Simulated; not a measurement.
**B2GeH (doublet): from a generated start to a stationary point**

Aim: relax a generated start of B2GeH (doublet) and see which bonds hold.

Computed with an electronic-structure code, Gaussian basis. Level: UKS PBE0/def2-TZVP.

## (1) Starting geometry

4 atoms, charge 0, spin multiplicity 2.

Atoms are counted from 1 here; the program's logs count them from 0.

Bond lengths: B1–B2 1.502 Å, B1–Ge3 1.840 Å, B2–Ge3 2.261 Å, B2–H4 1.165 Å. Angles: B2–B1–Ge3 84.5°, B1–B2–Ge3 54.1°, B1–B2–H4 165.5°, Ge3–B2–H4 140.4°, B1–Ge3–B2 41.4°.

The start was built by rule and, where that kept it together, relaxed with GFN2-xTB. Sticks and bond lists go by distance. No spin-orbit coupling is included. 

## (2) The run

in.yaml reads:

```yaml
crystal:
  periodic: [false, false, false]
  atoms:
    - {symbol: B, position_ang: [-1.431360, -0.063541, -0.002661]}
    - {symbol: B, position_ang: [-1.147486, 1.411635, 0.019831]}
    - {symbol: Ge, position_ang: [0.400752, -0.236361, -0.003072]}
    - {symbol: H, position_ang: [-1.221050, 2.574546, 0.037207]}
basis:
  gaussian: {orbitals: def2-TZVP}
magnetization: {spin_polarized: true, initial_magnetization: 1}
hamiltonian: {xc: pbe0}
relax: {f_tol: 0.004, max_steps: 80}
```

Started as:

```
$ dft run in.yaml --threads 1 --pin off --events-out ev --progress --plain --max-ram 2176MiB
```

What it wrote:

```text
Functional definition: PBE0
  name "PBE0"
  cite "Adamo & Barone, J. Chem. Phys. 110, 6158 (1999) doi:10.1063/1.478522"
  cite "Perdew, Burke & Ernzerhof, Phys. Rev. Lett. 77, 3865 (1996) doi:10.1103/PhysRevLett.77.3865"
  parent pbe
  parameter a = 0.25
  parameter kappa = 0.804
  parameter beta = 0.06672455060314922
  exchange = (1 - a)*pbe_x(kappa = kappa, mu = beta*pi^2/3) + a*exact_x
  correlation = pbe_c(beta = beta)
783 factors; their error is unknown
mean field evaluation 1: about -57865.3356 eV, gradient 3.6e1 eV
mean field evaluation 2: about -57822.6219 eV, gradient 7.9e1 eV
mean field evaluation 4: about -57873.6052 eV, gradient 6.4e0 eV
mean field evaluation 8: about -57873.8772 eV, gradient 1.5e-1 eV
mean field evaluation 16: about -57874.1524 eV, gradient 3.3e-3 eV
mean field evaluation 32: about -57874.1524 eV, gradient 1.5e-5 eV
mean field -57874.15244606 eV, -2126.8358738834 hartree, gradient 1.5e-5 eV, S^2 0.759193; 5 other end points of the search recorded, 0 dependent functions left out
the calculation of the forces begins
reference -57874.15247053 eV, -2126.8358747827 hartree; 22, 21 occupied and 94, 95 virtual orbitals, 783 factors
relax step   1: F+E_penalty+E_count = -57874.15244606 eV  Δ(F+E_penalty+E_count) = +0.000e0 eV  max|allowed force component| = 1.466e0 eV/Å  Δτ_max = 0.0000 Å  (120 SCF iters, accepted)
these checks for a lower state are left out or cut short: starts, cluster_reference, orbital_swaps, neighbouring_geometries, increment
783 factors; their error is unknown
mean field -57874.22426326 eV, -2126.8385131167 hartree, gradient 2.1e-5 eV, S^2 0.759575; 0 other end points of the search recorded, 0 dependent functions left out
the calculation of the forces begins
reference -57874.22428763 eV, -2126.8385140122 hartree; 22, 21 occupied and 94, 95 virtual orbitals, 783 factors
relax step   2: F+E_penalty+E_count = -57874.22426326 eV  Δ(F+E_penalty+E_count) = -7.182e-2 eV  max|allowed force component| = 5.596e-1 eV/Å  Δτ_max = 0.0488 Å  (54 SCF iters, accepted)
these checks for a lower state are left out or cut short: starts, cluster_reference, orbital_swaps, neighbouring_geometries, increment
783 factors; their error is unknown
mean field evaluation 64: about -57874.2399 eV, gradient 2.1e-5 eV
mean field -57874.23988520 eV, -2126.8390872125 hartree, gradient 2.2e-5 eV, S^2 0.760469; 0 other end points of the search recorded, 0 dependent functions left out
the calculation of the forces begins
reference -57874.23990934 eV, -2126.8390880994 hartree; 22, 21 occupied and 94, 95 virtual orbitals, 783 factors
relax step   3: F+E_penalty+E_count = -57874.23988520 eV  Δ(F+E_penalty+E_count) = -1.562e-2 eV  max|allowed force component| = 3.377e-1 eV/Å  Δτ_max = 0.0866 Å  (73 SCF iters, accepted)
these checks for a lower state are left out or cut short: starts, cluster_reference, orbital_swaps, neighbouring_geometries, increment
783 factors; their error is unknown
mean field -57874.25107025 eV, -2126.8394982552 hartree, gradient 2.2e-5 eV, S^2 0.759586; 0 other end points of the search recorded, 0 dependent functions left out
the calculation of the forces begins
reference -57874.25109458 eV, -2126.8394991496 hartree; 22, 21 occupied and 94, 95 virtual orbitals, 783 factors
relax step   4: F+E_penalty+E_count = -57874.25107025 eV  Δ(F+E_penalty+E_count) = -1.119e-2 eV  max|allowed force component| = 1.047e-1 eV/Å  Δτ_max = 0.0458 Å  (55 SCF iters, accepted)
these checks for a lower state are left out or cut short: starts, cluster_reference, orbital_swaps, neighbouring_geometries, increment
783 factors; their error is unknown
mean field -57874.25168845 eV, -2126.8395209738 hartree, gradient 2.6e-5 eV, S^2 0.759853; 0 other end points of the search recorded, 0 dependent functions left out
the calculation of the forces begins
reference -57874.25171276 eV, -2126.8395218671 hartree; 22, 21 occupied and 94, 95 virtual orbitals, 783 factors
relax step   5: F+E_penalty+E_count = -57874.25168845 eV  Δ(F+E_penalty+E_count) = -6.182e-4 eV  max|allowed force component| = 1.435e-2 eV/Å  Δτ_max = 0.0091 Å  (74 SCF iters, accepted)
these checks for a lower state are left out or cut short: starts, cluster_reference, orbital_swaps, neighbouring_geometries, increment
783 factors; their error is unknown
mean field -57874.25169495 eV, -2126.8395212128 hartree, gradient 1.5e-5 eV, S^2 0.759836; 0 other end points of the search recorded, 0 dependent functions left out
the calculation of the forces begins
reference -57874.25171926 eV, -2126.8395221060 hartree; 22, 21 occupied and 94, 95 virtual orbitals, 783 factors
relax step   6: F+E_penalty+E_count = -57874.25169495 eV  Δ(F+E_penalty+E_count) = -6.504e-6 eV  max|allowed force component| = 2.606e-3 eV/Å  Δτ_max = 0.0005 Å  (42 SCF iters, accepted)
783 factors; their error is unknown
mean field evaluation 96: about -57867.0230 eV, gradient 3.3e1 eV
mean field evaluation 128: about -57874.0621 eV, gradient 1.4e0 eV
mean field -57874.25169495 eV, -2126.8395212128 hartree, gradient 1.5e-5 eV, S^2 0.759836; 6 other end points of the search recorded, 0 dependent functions left out
the calculation of the forces begins
reference -57874.25171926 eV, -2126.8395221060 hartree; 22, 21 occupied and 94, 95 virtual orbitals, 783 factors
Total energy: -57874.25171926 eV, -2126.8395221060 hartree
Atom 0 at    -1.490802    -0.121078    -0.003596 Å, force    -0.000461     0.001470     0.000022 eV/Å
Atom 1 at    -1.104123     1.386187     0.019500 Å, force    -0.000127    -0.002606    -0.000039 eV/Å
Atom 2 at     0.381382    -0.145378    -0.001729 Å, force     0.000711     0.000076     0.000002 eV/Å
Atom 3 at    -1.185601     2.566548     0.037130 Å, force    -0.000123     0.001060     0.000016 eV/Å
Dipole moment:     0.262490     0.047886     0.001032 e Å
```

It took 55 s on 1 thread of Arm Neoverse V1, shared host; peak memory 0.25 GiB.

Step by step:

| step | energy from step 1 (eV) | largest force component (eV/Å) |
| --- | --- | --- |
| 1 | 0.0000 | 1.4657 |
| 2 | -0.0718 | 0.5596 |
| 3 | -0.0874 | 0.3377 |
| 4 | -0.0986 | 0.1047 |
| 5 | -0.0992 | 0.0144 |
| 6 | -0.0992 | 0.0026 |

Bond lengths before and after, largest changes first:

| bond | before (Å) | after (Å) | change (Å) |
| --- | --- | --- | --- |
| B2–Ge3 | 2.261 | 2.134 | -0.128 |
| B1–B2 | 1.502 | 1.556 | +0.054 |
| B1–Ge3 | 1.840 | 1.872 | +0.032 |
| B2–H4 | 1.165 | 1.183 | +0.018 |

Mulliken charges at the end point, from the report:

| atom | value (e) |
| --- | --- |
| B1 | -0.10 |
| B2 | -0.05 |
| Ge3 | 0.07 |
| H4 | 0.09 |

At the end: Bond lengths: B1–B2 1.556 Å, B1–Ge3 1.872 Å, B2–Ge3 2.134 Å, B2–H4 1.183 Å. Angles: B2–B1–Ge3 76.4°, B1–B2–Ge3 58.5°, B1–B2–H4 161.7°, Ge3–B2–H4 139.8°, B1–Ge3–B2 45.1°.

## (3) What came out

| quantity | value |
| --- | --- |
| steps | 6 |
| energy gained | 0.099 eV |
| shift from the start (rms) | 0.070 Å |
| total energy | -57874.2517 eV |
| dipole moment | 1.28 D |
| ⟨S²⟩ | 0.760 |

What this shows: The bonds of the start are those of the end. B2–Ge3 went from 2.261 to 2.134 Å. No vibrations were run, so this is a stationary point, not a proven minimum, and this spin need not be the ground state's.
